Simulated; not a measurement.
# NbMoS4: from a guess to a relaxed structure, part 2 of 3

Aim: relax a trial structure of NbMoS4 and see where it ends.

DFT PBE, scalar-relativistic, plane waves, PAW. Earlier steps stand in the parts before.

## Step 3: Rough relaxation on the coarse mesh

The input, input.yaml:

```yaml
crystal:
  lattice:
    - [0.0, 3.87753654, 3.87753654]
    - [3.87753654, 0.0, 3.87753654]
    - [3.87753654, 3.87753654, 0.0]
  atoms:
    - { symbol: Nb, position: [0.0, 0.0, 0.0] }
    - { symbol: Mo, position: [0.75, 0.75, 0.75], spin: 1.0 }
    - { symbol: S, position: [0.3748467, 0.3748467, 0.87545991] }
    - { symbol: S, position: [0.3748467, 0.87545991, 0.3748467] }
    - { symbol: S, position: [0.3748467, 0.3748467, 0.3748467] }
    - { symbol: S, position: [0.87545991, 0.3748467, 0.3748467] }
basis:
  ecutwfc: 420
kpoints:
  mp_grid: { grid: [4, 4, 4] }
hamiltonian:
  xc: pbe
scf:
  occupations: { method: gaussian, width: 0.1 }
  lower_state_search: "off"
output:
  forces: true
  stress: true
  eigenvalues: true
  populations: true
magnetization:
  spin_polarized: true
relax:
  adjacent_minimum: "off"
  f_tol: 0.04
  max_steps: 70
  cell: { stress_tol: 0.4 }
```

On the command line:

```console
dft run input.yaml --threads 1 --pin off --max-ram 2560MiB --backend cpu --events-out ev --progress --plain --runs-dir out
```

The program printed:

```text
Warning: RAYON_NUM_THREADS=1 ignored (pool sized by the plan → 1); use --threads N
Engine: dft, x86_64-unknown-linux-gnu
Pseudopotentials: kind: paw
Pseudopotential: Nb, paw, valence charge 13, recommended cutoff 420 eV (normal), Nb.paw
Pseudopotential: Mo, paw, valence charge 14, recommended cutoff 420 eV (normal), Mo.paw
Pseudopotential: S, paw, valence charge 6, recommended cutoff 420 eV (normal), S.paw
Functional definition: PBE
  parameter kappa = 0.804
  parameter beta = 0.06672455060314922
  exchange = pbe_x(kappa = kappa, mu = beta*pi^2/3)
  correlation = pbe_c(beta = beta)
Crystal: 6 atoms, lattice volume = 116.600 Å³
Basis set: ecut = 420 eV, 2229 PW (Γ), exchange–correlation on 80×80×80 points (8 copies of the dense FFT grid, shifted against one another)
Bands: 32, of which v1, the nominal top of the filled ones, is band 26 counted from 1 (25 counted from 0)
Symmetry: 24 space group operations
Space group: F-43m (ITA 216), of the structure as read, at distance tolerance 4.9e-5 Å
Magnetic group: BNS 216.74 (UNI 1576), of the structure as read, at distance tolerance 4.9e-5 Å
k-points: 8 of 64 (time reversal used)
Non-local potential: Nb, projectors of the file, l = 0: 3, l = 1: 2, l = 2: 2, l = 3: 1
Non-local potential: Mo, projectors of the file, l = 0: 3, l = 1: 2, l = 2: 2, l = 3: 1
Non-local potential: S, projectors of the file, l = 0: 2, l = 1: 2, l = 2: 2
PAW form: soft (Blöchl's): semilocal exchange-correlation on the pseudo side does not see the compensation charge
PAW one-centre angular grid: Nb, 590 points (default); XC on 64 Gauss nodes
PAW one-centre angular grid: Mo, 590 points (default); XC on 64 Gauss nodes
PAW one-centre angular grid: S, 110 points (default); XC on 64 Gauss nodes
Initial density: superposition of atomic densities (chi_scale 0.1, normalization cell, long waves kept (reshape's long-wave potential 0.00 eV rms))
Starting moments: Σ|m| = 1 μB on 1 of 6 sites
Initial wavefunctions: pseudopotential atomic-orbital guess
Functional: x = pbe(κ = 0.804, μ = 0.2195149727645171), c = pbe(β = 0.06672455060314922)
SCF iter   1: F=—  HF=-13112.555613 eV  |F-HF|=—  |Δ(HF+E_count)|=         —  Δρ=7.66e-2 (↑7.66e-2 ↓4.86e-2)  dr2=5.12e1  dr2_m=3.24e-1  M=0.240 μB ∫|m|=0.350 μB  β_m=0.30  ethr=3.10e-3  ⟨swp⟩=5.2  Hψ=1818  notcnv=0
preconditioner: auto → Kerker (q_TF=auto, 2.377 Å⁻¹)  [metal: Δε(μ)=0.023 eV  Ē_g=6.452 eV  σ=0.100 eV  W_gap=0.13  n_scr=26 (ndim 8)  ℏωp=20.3 eV  f_vac=0.000  D(μ)=8.47/eV (n_scr^D=112)]
spin=Collinear: Kerker preconditioning applied to the charge; magnetization (m = ρ↑ − ρ↓) channel mixes plain (no charge-response kernel on spin).
SCF iter   2: F=—  HF=-13109.284516 eV  |F-HF|=—  |Δ(HF+E_count)|=    3.27e0  Δρ=3.59e-2 (↑3.19e-2 ↓3.59e-2)  dr2=1.40e1  dr2_m=4.07e-2  M=0.506 μB ∫|m|=0.762 μB  β_m=0.30  ethr=3.10e-3  ⟨swp⟩=3.1  Hψ=1270  notcnv=0  defer=11
SCF iter   3: F=—  HF=-13108.539519 eV  |F-HF|=—  |Δ(HF+E_count)|=   7.45e-1  Δρ=1.68e-2 (↑1.68e-2 ↓1.28e-2)  dr2=1.53e0  dr2_m=2.58e-2  M=0.520 μB ∫|m|=0.793 μB  β_m=0.30  ethr=3.10e-3  ⟨swp⟩=2.4  Hψ=874  notcnv=0  defer=10
SCF iter   4: F=—  HF=-13112.132505 eV  |F-HF|=—  |Δ(HF+E_count)|=    3.59e0  Δρ=7.37e-2 (↑6.63e-2 ↓7.37e-2)  dr2=5.82e1  dr2_m=2.35e-2  M=0.247 μB ∫|m|=0.634 μB  β_m=0.30  ethr=3.00e-3  ⟨swp⟩=3.2  Hψ=1324  notcnv=0  defer=13
SCF iter   5: F=—  HF=-13108.342335 eV  |F-HF|=—  |Δ(HF+E_count)|=    3.79e0  Δρ=5.95e-3 (↑5.95e-3 ↓5.63e-3)  dr2=1.97e-1  dr2_m=8.04e-3  M=0.376 μB ∫|m|=0.773 μB  β_m=1.00  ethr=3.00e-3  ⟨swp⟩=3.2  Hψ=1284  notcnv=0  defer=10
SCF iter   6: F=—  HF=-13108.389464 eV  |F-HF|=—  |Δ(HF+E_count)|=   4.71e-2  Δρ=1.18e-2 (↑1.18e-2 ↓7.89e-3)  dr2=1.16e0  dr2_m=4.96e-3  M=0.396 μB ∫|m|=0.962 μB  β_m=1.00  ethr=3.85e-4  ⟨swp⟩=2.6  Hψ=1129  notcnv=0  defer=19
SCF iter   7: F=—  HF=-13108.331799 eV  |F-HF|=—  |Δ(HF+E_count)|=   5.77e-2  Δρ=4.67e-3 (↑1.54e-3 ↓4.67e-3)  dr2=1.12e-1  dr2_m=3.59e-3  M=0.379 μB ∫|m|=1.127 μB  β_m=1.00  ethr=3.85e-4  ⟨swp⟩=2.4  Hψ=730  notcnv=0  defer=19
SCF iter   8: F=—  HF=-13108.338071 eV  |F-HF|=—  |Δ(HF+E_count)|=   6.27e-3  Δρ=3.00e-3 (↑3.00e-3 ↓2.67e-3)  dr2=4.73e-2  dr2_m=4.42e-3  M=0.436 μB ∫|m|=1.305 μB  β_m=1.00  ethr=2.19e-4  ⟨swp⟩=1.6  Hψ=580  notcnv=0  defer=18
SCF iter   9: F=—  HF=-13108.340982 eV  |F-HF|=—  |Δ(HF+E_count)|=   2.91e-3  Δρ=3.20e-3 (↑1.54e-3 ↓3.20e-3)  dr2=1.01e-2  dr2_m=5.94e-3  M=0.470 μB ∫|m|=1.523 μB  β_m=1.00  ethr=9.27e-5  ⟨swp⟩=1.8  Hψ=565  notcnv=0  defer=18
SCF iter  10: F=—  HF=-13108.349214 eV  |F-HF|=—  |Δ(HF+E_count)|=   8.23e-3  Δρ=2.69e-3 (↑2.37e-3 ↓2.69e-3)  dr2=1.05e-3  dr2_m=6.78e-3  M=0.513 μB ∫|m|=1.754 μB  β_m=1.00  ethr=1.97e-5  ⟨swp⟩=1.9  Hψ=629  notcnv=0  defer=15
SCF iter  11: F=—  HF=-13108.359158 eV  |F-HF|=—  |Δ(HF+E_count)|=   9.94e-3  Δρ=2.60e-3 (↑2.60e-3 ↓2.37e-3)  dr2=8.64e-4  dr2_m=6.52e-3  M=0.554 μB ∫|m|=1.985 μB  β_m=1.00  ethr=2.06e-6  ⟨swp⟩=2.2  Hψ=931  notcnv=0  defer=15
SCF iter  12: F=—  HF=-13108.369679 eV  |F-HF|=—  |Δ(HF+E_count)|=   1.05e-2  Δρ=2.66e-3 (↑2.46e-3 ↓2.66e-3)  dr2=9.94e-4  dr2_m=6.92e-3  M=0.580 μB ∫|m|=2.227 μB  β_m=1.00  ethr=1.69e-6  ⟨swp⟩=2.2  Hψ=931  notcnv=0  defer=15
SCF iter  13: F=—  HF=-13108.380867 eV  |F-HF|=—  |Δ(HF+E_count)|=   1.12e-2  Δρ=2.75e-3 (↑2.41e-3 ↓2.75e-3)  dr2=3.21e-3  dr2_m=6.83e-3  M=0.601 μB ∫|m|=2.468 μB  β_m=1.00  ethr=1.69e-6  ⟨swp⟩=2.3  Hψ=967  notcnv=0  defer=15
SCF iter  14: F=—  HF=-13108.393458 eV  |F-HF|=—  |Δ(HF+E_count)|=   1.26e-2  Δρ=3.12e-3 (↑2.80e-3 ↓3.12e-3)  dr2=1.73e-2  dr2_m=7.59e-3  M=0.619 μB ∫|m|=2.716 μB  β_m=1.00  ethr=1.69e-6  ⟨swp⟩=2.3  Hψ=923  notcnv=0  defer=15
SCF iter  15: F=—  HF=-13108.404351 eV  |F-HF|=—  |Δ(HF+E_count)|=   1.09e-2  Δρ=2.86e-3 (↑2.86e-3 ↓2.82e-3)  dr2=1.62e-2  dr2_m=6.85e-3  M=0.649 μB ∫|m|=2.946 μB  β_m=1.00  ethr=1.69e-6  ⟨swp⟩=2.4  Hψ=979  notcnv=0  defer=15
SCF iter  16: F=—  HF=-13108.414633 eV  |F-HF|=—  |Δ(HF+E_count)|=   1.03e-2  Δρ=2.80e-3 (↑2.80e-3 ↓2.64e-3)  dr2=1.59e-2  dr2_m=6.11e-3  M=0.688 μB ∫|m|=3.158 μB  β_m=1.00  ethr=1.69e-6  ⟨swp⟩=2.4  Hψ=932  notcnv=0  defer=15
SCF iter  17: F=—  HF=-13108.425530 eV  |F-HF|=—  |Δ(HF+E_count)|=   1.09e-2  Δρ=3.23e-3 (↑3.23e-3 ↓2.73e-3)  dr2=2.91e-2  dr2_m=6.18e-3  M=0.737 μB ∫|m|=3.362 μB  β_m=1.00  ethr=1.69e-6  ⟨swp⟩=2.2  Hψ=927  notcnv=0  defer=16
SCF iter  18: F=—  HF=-13108.433843 eV  |F-HF|=—  |Δ(HF+E_count)|=   8.31e-3  Δρ=3.26e-3 (↑3.26e-3 ↓2.39e-3)  dr2=2.89e-2  dr2_m=5.24e-3  M=0.796 μB ∫|m|=3.541 μB  β_m=1.00  ethr=1.69e-6  ⟨swp⟩=2.2  Hψ=928  notcnv=0  defer=17
SCF iter  19: F=—  HF=-13108.442186 eV  |F-HF|=—  |Δ(HF+E_count)|=   8.34e-3  Δρ=3.57e-3 (↑3.57e-3 ↓2.33e-3)  dr2=3.87e-2  dr2_m=4.91e-3  M=0.863 μB ∫|m|=3.708 μB  β_m=1.00  ethr=1.69e-6  ⟨swp⟩=2.3  Hψ=900  notcnv=0  defer=17
SCF iter  20: F=—  HF=-13108.449638 eV  |F-HF|=—  |Δ(HF+E_count)|=   7.45e-3  Δρ=3.83e-3 (↑3.83e-3 ↓2.36e-3)  dr2=4.93e-2  dr2_m=4.49e-3  M=0.933 μB ∫|m|=3.860 μB  β_m=1.00  ethr=1.69e-6  ⟨swp⟩=2.2  Hψ=854  notcnv=0  defer=17
SCF iter  21: F=—  HF=-13108.455793 eV  |F-HF|=—  |Δ(HF+E_count)|=   6.15e-3  Δρ=3.99e-3 (↑3.99e-3 ↓2.37e-3)  dr2=5.86e-2  dr2_m=3.90e-3  M=1.002 μB ∫|m|=3.996 μB  β_m=1.00  ethr=1.69e-6  ⟨swp⟩=2.4  Hψ=810  notcnv=0  defer=17
SCF iter  22: F=—  HF=-13108.461215 eV  |F-HF|=—  |Δ(HF+E_count)|=   5.42e-3  Δρ=4.32e-3 (↑4.32e-3 ↓2.36e-3)  dr2=7.14e-2  dr2_m=3.48e-3  M=1.072 μB ∫|m|=4.116 μB  β_m=1.00  ethr=1.69e-6  ⟨swp⟩=2.1  Hψ=807  notcnv=0  defer=17
SCF iter  23: F=—  HF=-13108.480504 eV  |F-HF|=—  |Δ(HF+E_count)|=   1.93e-2  Δρ=6.70e-3 (↑6.70e-3 ↓4.00e-3)  dr2=2.03e-1  dr2_m=5.98e-3  M=1.146 μB ∫|m|=4.264 μB  β_m=1.00  ethr=1.69e-6  ⟨swp⟩=2.1  Hψ=932  notcnv=0  defer=17
SCF iter  24: F=—  HF=-13108.458097 eV  |F-HF|=—  |Δ(HF+E_count)|=   2.24e-2  Δρ=9.78e-4 (↑9.68e-4 ↓9.78e-4)  dr2=4.70e-3  dr2_m=2.67e-4  M=1.158 μB ∫|m|=4.255 μB  β_m=0.30  ethr=1.69e-6  ⟨swp⟩=3.1  Hψ=1087  notcnv=0  defer=17
Mixer restart at iter 24: flushing history
spin-set hold released at iteration 24 (site moments' squared step at or under half its running peak, from the soft ceiling on): the magnetisation degrees of freedom join the quasi-Newton model from the next iteration; the mixer history was flushed
SCF iter  25: F=—  HF=-13108.459358 eV  |F-HF|=—  |Δ(HF+E_count)|=   1.26e-3  Δρ=7.82e-4 (↑4.69e-4 ↓7.82e-4)  dr2=1.86e-3  dr2_m=1.90e-4  M=1.142 μB ∫|m|=4.254 μB  β_m=0.39  ethr=1.69e-6  ⟨swp⟩=2.1  Hψ=895  notcnv=0  defer=16
SCF iter  26: F=—  HF=-13108.460283 eV  |F-HF|=—  |Δ(HF+E_count)|=   9.24e-4  Δρ=6.16e-4 (↑6.16e-4 ↓5.78e-4)  dr2=1.39e-3  dr2_m=1.84e-4  M=1.170 μB ∫|m|=4.267 μB  β_m=0.56  ethr=1.69e-6  ⟨swp⟩=2.0  Hψ=607  notcnv=0  defer=15
SCF iter  27: F=—  HF=-13108.461199 eV  |F-HF|=—  |Δ(HF+E_count)|=   9.17e-4  Δρ=4.92e-4 (↑4.15e-4 ↓4.92e-4)  dr2=5.91e-4  dr2_m=1.55e-4  M=1.177 μB ∫|m|=4.298 μB  β_m=0.54  ethr=1.69e-6  ⟨swp⟩=2.2  Hψ=814  notcnv=0  defer=15
SCF iter  28: F=—  HF=-13108.461319 eV  |F-HF|=—  |Δ(HF+E_count)|=   1.20e-4  Δρ=3.85e-4 (↑3.85e-4 ↓3.13e-4)  dr2=5.28e-5  dr2_m=1.23e-4  M=1.195 μB ∫|m|=4.310 μB  β_m=0.44  ethr=1.16e-6  ⟨swp⟩=2.0  Hψ=621  notcnv=0  defer=15
SCF iter  29: F=—  HF=-13108.461505 eV  |F-HF|=—  |Δ(HF+E_count)|=   1.86e-4  Δρ=1.85e-4 (↑1.85e-4 ↓1.56e-4)  dr2=8.74e-6  dr2_m=2.99e-5  M=1.212 μB ∫|m|=4.337 μB  β_m=0.84  ethr=1.04e-7  ⟨swp⟩=2.1  Hψ=912  notcnv=0  defer=15
SCF iter  30: F=—  HF=-13108.461564 eV  |F-HF|=—  |Δ(HF+E_count)|=   5.91e-5  Δρ=3.54e-5 (↑3.54e-5 ↓3.28e-5)  dr2=2.22e-6  dr2_m=1.03e-6  M=1.229 μB ∫|m|=4.362 μB  β_m=0.92  ethr=1.71e-8  ⟨swp⟩=2.6  Hψ=949  notcnv=0  defer=15
SCF iter  31: F=—  HF=-13108.461566 eV  |F-HF|=—  |Δ(HF+E_count)|=   1.61e-6  Δρ=1.50e-5 (↑7.49e-6 ↓1.50e-5)  dr2=4.91e-7  dr2_m=1.05e-7  M=1.229 μB ∫|m|=4.366 μB  β_m=0.96  ethr=4.36e-9  ⟨swp⟩=2.4  Hψ=887  notcnv=0  defer=15
SCF iter  32: F=—  HF=-13108.461566 eV  |F-HF|=—  |Δ(HF+E_count)|=   1.78e-7  Δρ=6.88e-6 (↑5.23e-6 ↓6.88e-6)  dr2=1.28e-7  dr2_m=2.89e-8  M=1.229 μB ∫|m|=4.367 μB  β_m=0.98  ethr=9.63e-10  ⟨swp⟩=2.2  Hψ=746  notcnv=0  defer=15
SCF iter  33: F=-13108.461566 eV  HF=-13108.461566 eV  |F-HF|=8.59e-10  |Δ(HF+E_count)|=   4.22e-8  Δρ=1.40e-6 (↑1.34e-6 ↓1.40e-6)  dr2=1.57e-9  dr2_m=1.69e-9  M=1.228 μB ∫|m|=4.368 μB  ethr=1.96e-10  ⟨swp⟩=7.4  Hψ=1802  notcnv=0
SCF 1 converged in 33 iterations: F = -13108.461566 eV  dr2 = 1.57e-9
relax step   1: F+E_penalty+E_count = -13108.46156599 eV  Δ(F+E_penalty+E_count) = +0.000e0 eV  max|allowed force component| = 5.723e-2 eV/Å  Δτ_max = 0.0000 Å  P = -11.792 GPa  Ω = 116.600 Å³  (33 SCF iters, dr2 threshold 1.00e-7 eV, accepted)
[... 28 lines left out ...]
relax step   2: F+E_penalty+E_count = -13109.63075246 eV  Δ(F+E_penalty+E_count) = -1.169e0 eV  max|allowed force component| = 6.787e-2 eV/Å  Δτ_max = 0.0071 Å  P = -9.043 GPa  Ω = 100.365 Å³  energy of the carried Pulay correction = +1.427e-3 eV  (16 SCF iters, dr2 threshold 6.00e-7 eV, accepted)
[... 20 lines left out ...]
relax step   3: F+E_penalty+E_count = -13109.74437703 eV  Δ(F+E_penalty+E_count) = -1.136e-1 eV  max|allowed force component| = 7.194e-1 eV/Å  Δτ_max = 0.0512 Å  P = +7.610 GPa  Ω = 85.583 Å³  energy of the carried Pulay correction = +2.927e-3 eV  (12 SCF iters, dr2 threshold 6.00e-7 eV, accepted)
[... 25 lines left out ...]
relax step   4: F+E_penalty+E_count = -13109.91091344 eV  Δ(F+E_penalty+E_count) = -1.665e-1 eV  max|allowed force component| = 3.969e-1 eV/Å  Δτ_max = 0.0722 Å  P = +0.027 GPa  Ω = 90.557 Å³  energy of the carried Pulay correction = +2.398e-3 eV  (13 SCF iters, dr2 threshold 6.00e-7 eV, accepted)
[... 18 lines left out ...]
relax step   5: F+E_penalty+E_count = -13109.94660867 eV  Δ(F+E_penalty+E_count) = -3.570e-2 eV  max|allowed force component| = 1.627e-2 eV/Å  Δτ_max = 0.0293 Å  P = -0.014 GPa  Ω = 90.460 Å³  energy of the carried Pulay correction = +2.409e-3 eV  (10 SCF iters, dr2 threshold 6.00e-7 eV, accepted)
[... 14 lines left out ...]
relax step   6: F+E_penalty+E_count = -13109.94482732 eV  Δ(F+E_penalty+E_count) = +1.781e-3 eV  max|allowed force component| = 1.627e-2 eV/Å  Δτ_max = 0.0000 Å  P = -0.020 GPa  Ω = 90.460 Å³  stress off target by 1.97e-2 GPa  SCF on the basis re-selected at this cell (its energy is not comparable with the rows above)  (7 SCF iters)
basis re-selected at this cell: Δ(F+E_penalty+E_count) = +1.781e-3 eV, ΔP = -0.006 GPa vs the last step (what re-selecting the basis moved, of the pressure what is left beyond the Pulay correction that the steps carried, after the strain that the cell walked since its last selection, with what the two solves' SCF thresholds leave and, on support functions, any second-order correction that the steps lacked; it is no measure of the basis error at this ecutwfc). The dense FFT grid was sized anew with the basis: this SCF ran on 36×36×36 points, the steps before it on 40×40×40, so part of this shift can come from that change (see relax.cell in the input reference). This SCF's stress stands 1.97e-2 GPa from its target on what of the cell is left free (relax.cell.stress_tol is 4.00e-1 GPa) and its largest allowed force component is 1.63e-2 eV/Å (relax.f_tol is 4.00e-2 eV/Å): within both
SCF converged after 7 iterations
Magnetization: 0.0000 μB (25.5000 up, 25.5000 down)
Absolute magnetization: 0.0001 μB (∫|ρ↑−ρ↓|, with the PAW one-centre terms)
Spin contamination: 0.0000 ħ² per cell (⟨S²⟩ above its minimum at these occupations)
Per-site moments (μB) at R_I (Å): [(-1.7606758672255343e-5, 1.2184096804899485), (3.1069966922922e-5, 1.2188334864836354), (-9.879351840974448e-7, 1.0372556482136248), (-9.879351839772763e-7, 1.0372556482136248), (-9.879351841022378e-7, 1.0372556482136248), (-9.879351841275888e-7, 1.0372556482136248)]
Free energy (F): -13109.944827 eV
Harris-Foulkes:  -13109.944827 eV  (|F-HF|=9.09e-11)
Internal energy: -13109.934694 eV  (E = F + TS)
E sigma→0 (E₀):  -13109.939761 eV
Entropy (-TS):   -0.010133 eV (-1.689 meV/atom)
Fermi energy:    14.869447 eV
--- Per-component energies (eV) ---
  E_band       = -91.726290
  E_kinetic    = 1261.314018
  E_local      = -1992.945453  (includes V_loc(G=0)·N_el)
  E_nonlocal   = 383.333244
  E_hartree    = 659.146090
  E_xc         = -746.036333
  E_vxc        = -790.416202  (∫ρ·V_xc dr)
  E_paw        = -8675.708065  (= ΣΔE_a)
  E_vpaw       = -271.303957  (= ΣTr[D̂ρ^β])
  E_aug_tail   = 0.000045  (compensation charges beyond the density's cutoff)
  E_ewald      = -3999.038241
  E_smearing   = -0.010133  (= −TS)
  E_closure    = 0.000000  (closes the sum)
  Σ components = -13109.944827   (vs F -13109.944827, Δ=0.00e0)
--- Forces (eV/Å), atoms counted from 1 ---
  atom   1  Nb    -0.00000000     0.00000000     0.00000000
  atom   2  Mo     0.00000000    -0.00000000    -0.00000000
  atom   3  S     -0.01627150    -0.01627150     0.01627150
  atom   4  S     -0.01627150     0.01627150    -0.01627150
  atom   5  S      0.01627150     0.01627150     0.01627150
  atom   6  S      0.01627150    -0.01627150    -0.01627150
  max |Σ_I F_I| component: 9.71e-17 eV/Å
--- Stress (GPa, compression-positive) ---
       -0.019671       0.000000       0.000000
        0.000000      -0.019671      -0.000000
        0.000000      -0.000000      -0.019671
  P = ⅓ Tr σ = -0.0197 GPa (-0.197 kbar)
--- Band table (eV; the first three rows and the last of 16) ---
  k-point 0 ↑: bands = ["-46.2875", "-40.7490", "-20.3697", "-20.3697", "-20.3697", "-16.7960", "-16.7960", "-16.7960", "-3.2500", "2.3602", "2.3602", "2.3602", "4.6665", "7.2388", "7.2388", "7.2388", "8.2219", "8.2219", "13.1703", "13.8879", "13.8879", "13.8879", "15.7479", "15.7479", "16.0040", "16.0040", "16.0040", "16.6260", "16.6260", "16.6260", "17.0108", "17.0108"]
[... 3 lines left out ...]
--- Relaxed structure (5 steps of the walk, 5 accepted, 1 SCFs on fresh bases) ---
  F+E_penalty+E_count = -13109.94482732 eV   max|allowed force component| = 1.627e-2 eV/Å   (the final SCF, on the basis selected at the relaxed cell)
  cell:  # Å, volume = 90.4597 Å³
    - [-4.01550168939234e-32, 3.5629387094345777, 3.5629387094345777]
    - [3.5629387094345777, -1.5346783427992378e-32, 3.5629387094345777]
    - [3.5629387094345777, 3.5629387094345777, -2.1139583016950932e-32]
  atoms:
    - { symbol: Nb, position: [2.423293942614959e-19, -1.6776685368052593e-19, 9.320348591894013e-20] }
    - { symbol: Mo, position: [0.7499999999999999, 0.7499999999999999, 0.7499999999999999] }
    - { symbol: S, position: [0.37476090452809263, 0.37476090452809263, 0.8757172864157217] }
    - { symbol: S, position: [0.37476090452809263, 0.8757172864157217, 0.37476090452809263] }
    - { symbol: S, position: [0.37476090452809263, 0.37476090452809263, 0.37476090452809263] }
    - { symbol: S, position: [0.8757172864157217, 0.37476090452809263, 0.37476090452809263] }
--- Löwdin populations: 6 sites ---
  site symbol       q [e]    m [muB]
     0     Nb     12.7821    -0.0000
     1     Mo     13.8438     0.0000
     2      S      5.9021    -0.0000
     3      S      5.9021    -0.0000
     4      S      5.9021    -0.0000
     5      S      5.9021    -0.0000
  spilling = 0.015016 (of n_electrons = 51.000000)
```

It took 64 s on 1 thread of Intel Xeon Platinum 8375C at 2.90GHz (Ice Lake), shared host; peak memory 0.44 GiB.

Step by step:

| step | E - E(step 1) (eV/cell) | largest force component (eV/Å) | pressure (GPa) | volume (Å³) |
| --- | --- | --- | --- | --- |
| 1 | 0.0000 | 0.0572 | -11.79 | 116.60 |
| 2 | -1.1692 | 0.0679 | -9.04 | 100.36 |
| 3 | -1.2828 | 0.7194 | 7.61 | 85.58 |
| 4 | -1.4493 | 0.3969 | 0.03 | 90.56 |
| 5 | -1.4850 | 0.0163 | -0.01 | 90.46 |
| 6 | -1.4833 | 0.0163 | -0.02 | 90.46 |

Step 1 is the start. Step 6 repeats the geometry before it on a plane-wave basis chosen anew for that cell, so its energy need not be comparable with the rows above.

Lengths and angles in the start's conventional setting:

|  | before | after | change |
| --- | --- | --- | --- |
| a (Å) | 7.755 | 7.126 | -8.1 % |
| b (Å) | 7.755 | 7.126 | -8.1 % |
| c (Å) | 7.755 | 7.126 | -8.1 % |
| volume (Å³/atom) | 19.43 | 15.08 | -22.4 % |
| shortest distance (Å) | 2.738 | 2.515 | -8.2 % |
| space group (0.01 Å) | F-43m | F-43m | same |

Forces and stress were held to the start's 24 operations: a distortion of lower symmetry was not tested.

Site by site:

| atom | Löwdin electrons |
| --- | --- |
| Nb1 | 12.78 |
| Mo2 | 13.84 |
| S3 | 5.90 |
| S4 | 5.90 |
| S5 | 5.90 |
| S6 | 5.90 |

The Löwdin counts miss 0.77 of the 51 electrons, which the atomic orbitals do not span, so they are no charges.

(Part 2 of 3 ends here.)
